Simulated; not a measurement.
# RuSiH₂ (triplet): one geometry, many settings at a displaced geometry (v2)

What do other methods and options give for RuSiH₂ (triplet) at this geometry, and how long do they take?

Method: the settings change from run to run; program: unnamed code, Gaussian basis.

21 further runs of the same task are left out: 8 that didn't finish, 13 set aside as unsound or not needed. Runs told in other sessions of the task aren't counted.

### Step 1. What is computed

The geometry is a PBE0/def2-TZVP stationary point (not a proven minimum) with its atoms shifted at random (size 0.100 Å). No spin-orbit coupling is included. Elements past krypton take def2 core potentials.

4 atoms, charge 0, spin multiplicity 3.

Atoms are counted from 1 here; the program's logs count them from 0.

Bond lengths: Ru1–Si2 2.167 Å, Si2–H3 1.484 Å, Si2–H4 1.574 Å. Angles: Ru1–Si2–H3 129.2°, Ru1–Si2–H4 125.0°, H3–Si2–H4 104.0°.

### Step 2. CCSD/def2-mTZVP

Contents of in.yaml:

```yaml
crystal:
  periodic: [false, false, false]
  atoms:
    - {symbol: Ru, position_ang: [0.036019, -0.000999, 0.510233]}
    - {symbol: Si, position_ang: [-0.128855, 0.007375, -1.650773]}
    - {symbol: H, position_ang: [-0.052234, 1.151904, -2.591853]}
    - {symbol: H, position_ang: [0.030874, -1.257271, -2.573639]}
basis:
  gaussian: {orbitals: def2-mTZVP}
magnetization: {spin_polarized: true, initial_magnetization: 2}
hamiltonian: {xc: {name: PBE}}
correlation: {method: ccsd, electrons: outside_noble_gas}
```

Launch:

```console
$ dft run in.yaml --threads 1 --pin off --events-out ev --progress --plain --max-ram 2393MiB
```

What it wrote (excerpt; [...] marks lines left out):

```text
Functional definition: PBE
  name "PBE"
  cite "Perdew, Burke & Ernzerhof, Phys. Rev. Lett. 77, 3865 (1996) doi:10.1103/PhysRevLett.77.3865"
  parent pbe
[...]
628 factors; integrals over basis functions are off by at most 5.9e-4 eV
[...]
mean field -10486.81135047 eV, -385.3832089139 hartree, gradient 9.2e-6 eV, S^2 2.071817; 10 other end points of the search recorded, 0 dependent functions left out
9 core orbitals not correlated: weight in the atoms' cores, before any rotation towards them, 0.999 or more for the frozen orbitals, at most 0.000 for the correlated occupied ones
reference -10451.55252446 eV, -384.0874709571 hartree; 8, 6 occupied and 44, 46 virtual orbitals, 628 factors
second order -6.92684284 eV of doubles, -0.55918766 eV of singles
cycle   1  -6.27205274 eV  change     1.2e0 eV  update   2.0e-1
[...]
cycle  31  -7.09503291 eV  change    4.3e-6 eV  update   7.4e-6
Total energy: -10458.64755737 eV, -384.3482086073 hartree
```

Run time: 19 s. Hardware: 1 thread of Arm Neoverse V2, shared host.

From the report: ⟨S²⟩ of the determinant 2.072 (pure triplet: 2.00); correlation -7.0950 eV; T1 0.087; largest double amplitude 0.09. The orbitals are Kohn-Sham ones, so correlation energy and T1 don't compare with those on Hartree-Fock orbitals.

### Step 3. CCSD(T) on UHF/def2-SVP

Edit in.yaml of step 2 so:

```diff
@@ -8,5 +8,4 @@
 basis:
-  gaussian: {orbitals: def2-mTZVP}
+  gaussian: {orbitals: def2-SVP, fitting: {mean_field: def2-universal-jkfit}}
 magnetization: {spin_polarized: true, initial_magnetization: 2}
-hamiltonian: {xc: {name: PBE}}
-correlation: {method: ccsd, electrons: outside_noble_gas}
+correlation: {method: ccsd_t, electrons: outside_noble_gas}
```

Same command.

What it wrote (excerpt; [...] marks lines left out):

```text
Functional definition: HF
  name "HF"
  cite "Fock, Z. Phys. 61, 126 (1930) doi:10.1007/BF01340294"
  parent pbe
[...]
419 factors; integrals over basis functions are off by at most 3.9e-1 eV
[...]
mean field -10450.49307187 eV, -384.0485367925 hartree, gradient 2.2e-6 eV, S^2 2.841963; 22 other end points of the search recorded, 0 dependent functions left out
determinant -10450.49307187 eV, -384.0485367925 hartree, with singles and doubles -10458.17820375 eV, -384.3309601799 hartree
determinant -10450.15182827 eV, -384.0359963215 hartree, with singles and doubles -10458.01929662 eV, -384.3251204505 hartree
determinant -10450.06712014 eV, -384.0328833551 hartree, with singles and doubles -10457.66816211 eV, -384.3122164953 hartree
determinant -10450.06455646 eV, -384.0327891417 hartree, with singles and doubles -10457.66833464 eV, -384.3122228358 hartree
[...]
determinant -10450.06712014 eV, -384.0328833551 hartree, with singles and doubles -10457.71292845 eV, -384.3138616283 hartree
determinant -10450.06455646 eV, -384.0327891417 hartree, with singles and doubles -10457.71742377 eV, -384.3140268280 hartree
determinant -10449.59601072 eV, -384.0155704032 hartree, with singles and doubles -10458.02866209 eV, -384.3254646253 hartree
determinant -10449.42738821 eV, -384.0093736404 hartree, with singles and doubles -10458.08258671 eV, -384.3274463185 hartree
9 core orbitals not correlated: weight in the atoms' cores, before any rotation towards them, 0.999 or more for the frozen orbitals, at most 0.000 for the correlated occupied ones
reference -10450.49307187 eV, -384.0485367925 hartree; 8, 6 occupied and 42, 44 virtual orbitals, 419 factors
second order -6.69135212 eV of doubles, -0.00000000 eV of singles
cycle   1  -7.73947342 eV  change    1.0e-6 eV  update   5.8e-6
perturbative correction -0.33371912 eV, -0.0122639514 hartree
Total energy: -10458.56626441 eV, -384.3452211463 hartree
```

Wall time 57 s (1 thread of Arm Neoverse V2, shared host).

From the report: ⟨S²⟩ of the determinant 2.842 (pure triplet: 2.00); correlation -8.0732 eV; T1 0.076; largest double amplitude 0.09. 

### Step 4. MP2 on ROHF/def2-SVP

Contents of in.yaml:

```yaml
crystal:
  periodic: [false, false, false]
  atoms:
    - {symbol: Ru, position_ang: [0.036019, -0.000999, 0.510233]}
    - {symbol: Si, position_ang: [-0.128855, 0.007375, -1.650773]}
    - {symbol: H, position_ang: [-0.052234, 1.151904, -2.591853]}
    - {symbol: H, position_ang: [0.030874, -1.257271, -2.573639]}
basis:
  gaussian: {orbitals: def2-SVP}
magnetization: {spin_polarized: false, initial_magnetization: 2}
correlation: {method: mp2, electrons: outside_noble_gas}
```

Same command.

What it wrote (excerpt; [...] marks lines left out):

```text
Functional definition: HF
  name "HF"
  cite "Fock, Z. Phys. 61, 126 (1930) doi:10.1007/BF01340294"
  parent pbe
[...]
603 factors; integrals over basis functions are off by at most 1.2e-3 eV
[...]
mean field -10449.32903406 eV, -384.0057591921 hartree, gradient 2.4e-6 eV, S^2 2.000000; 13 other end points of the search recorded, 0 dependent functions left out
unrestricted determinant -10450.49197863 eV, -384.0484966170 hartree, S^2 2.8420
9 core orbitals not correlated: weight in the atoms' cores, before any rotation towards them, 0.999 or more for the frozen orbitals, at most 0.000 for the correlated occupied ones
reference -10449.32903406 eV, -384.0057591921 hartree; 8, 6 occupied and 42, 44 virtual orbitals, 603 factors
second order -8.21224661 eV of doubles, -0.03960344 eV of singles
Total energy: -10457.58088412 eV, -384.3090090884 hartree
```

Wall time 5.5 s (1 thread of Arm Neoverse V2, shared host).

### Step 5. CISD/def2-SVP

Edit in.yaml of step 4 so:

```diff
@@ -10,2 +10,3 @@
 magnetization: {spin_polarized: false, initial_magnetization: 2}
-correlation: {method: mp2, electrons: outside_noble_gas}
+correlation: {active_space: {ras: {orbitals: [10, 2, 42], electrons: 22, max_holes: 2, max_particles: 2}, fixed_orbitals: true}}
+scf: {lower_state_search: light}
```

Same command.

What it wrote (excerpt; [...] marks lines left out):

```text
Functional definition: HF
  name "HF"
  cite "Fock, Z. Phys. 61, 126 (1930) doi:10.1007/BF01340294"
  parent pbe
[...]
603 factors; integrals over basis functions are off by at most 1.2e-3 eV
[...]
mean field -10449.32903406 eV, -384.0057591921 hartree, gradient 2.4e-6 eV, S^2 2.000000; 13 other end points of the search recorded, 0 dependent functions left out
reference -10449.32903406 eV, -384.0057591921 hartree; 17, 15 occupied and 42, 44 virtual orbitals, 603 factors
state -10460.29100715 eV, -384.4086042730 hartree
Total energy: -10460.29100715 eV, -384.4086042730 hartree
```

Wall time 1.8 min (1 thread of Arm Neoverse V2, shared host); peak memory 0.4 GiB.

From the report: 1,482,156 determinants.

### Step 6. CISD/def2-SVP

Edit in.yaml of step 5 so:

```diff
@@ -11,2 +11,3 @@
 correlation: {active_space: {ras: {orbitals: [10, 2, 42], electrons: 22, max_holes: 2, max_particles: 2}, fixed_orbitals: true}}
-scf: {lower_state_search: light}
+accuracy: high
+output: {forces: true}
```

The command is unchanged.

What it wrote (excerpt; [...] marks lines left out):

```text
Functional definition: HF
  name "HF"
  cite "Fock, Z. Phys. 61, 126 (1930) doi:10.1007/BF01340294"
  parent pbe
[...]
1177 factors; integrals over basis functions are off by at most 3.9e-9 eV
[...]
mean field -10449.32908993 eV, -384.0057612453 hartree, gradient 3.0e-8 eV, S^2 2.000000; 13 other end points of the search recorded, 0 dependent functions left out
reference -10449.32908993 eV, -384.0057612453 hartree; 17, 15 occupied and 42, 44 virtual orbitals, 1177 factors
state -10460.29104929 eV, -384.4086058216 hartree
[...]
Total energy: -10460.29104929 eV, -384.4086058216 hartree
Atom 0 at     0.036019    -0.000999     0.510233 Å, force    -0.173778     0.022456     0.002273 eV/Å
Atom 1 at    -0.128855     0.007375    -1.650773 Å, force     0.653593    -1.102948    -0.324716 eV/Å
Atom 2 at    -0.052234     1.151904    -2.591853 Å, force    -0.180550     0.036250    -0.224760 eV/Å
Atom 3 at     0.030874    -1.257271    -2.573639 Å, force    -0.299265     1.044241     0.547203 eV/Å
Dipole moment:     0.041474     0.025988     0.565568 e Å
```

Run time: 2.8 min. Hardware: 1 thread of Arm Neoverse V2, shared host; peak memory 0.57 GiB.

From the report: 1,482,156 determinants.

### Step 7. All runs side by side

```csv
level,correlated,functions,energy (eV),time
CCSD/def2-mTZVP (on PBE orbitals),outside noble gas,61,-10458.6476,19 s
CCSD(T) on UHF/def2-SVP,outside noble gas,59,-10458.5663,57 s
MP2 on ROHF/def2-SVP,outside noble gas,59,-10457.5809,5.5 s
CISD/def2-SVP,valence,59,-10460.2910,1.8 min
CISD/def2-SVP,valence,59,-10460.2910,2.8 min
```

### Step 8. What came out

```
quantity                        value
    runs                            5
quickest  MP2 on ROHF/def2-SVP, 5.5 s
 slowest       CISD/def2-SVP, 2.8 min
```

What this shows: Total energies in different bases, with other cores or another treatment of relativity can't be set against each other. CISD/def2-SVP took 31 times as long as MP2 on ROHF/def2-SVP; the jobs differ in more than the method.
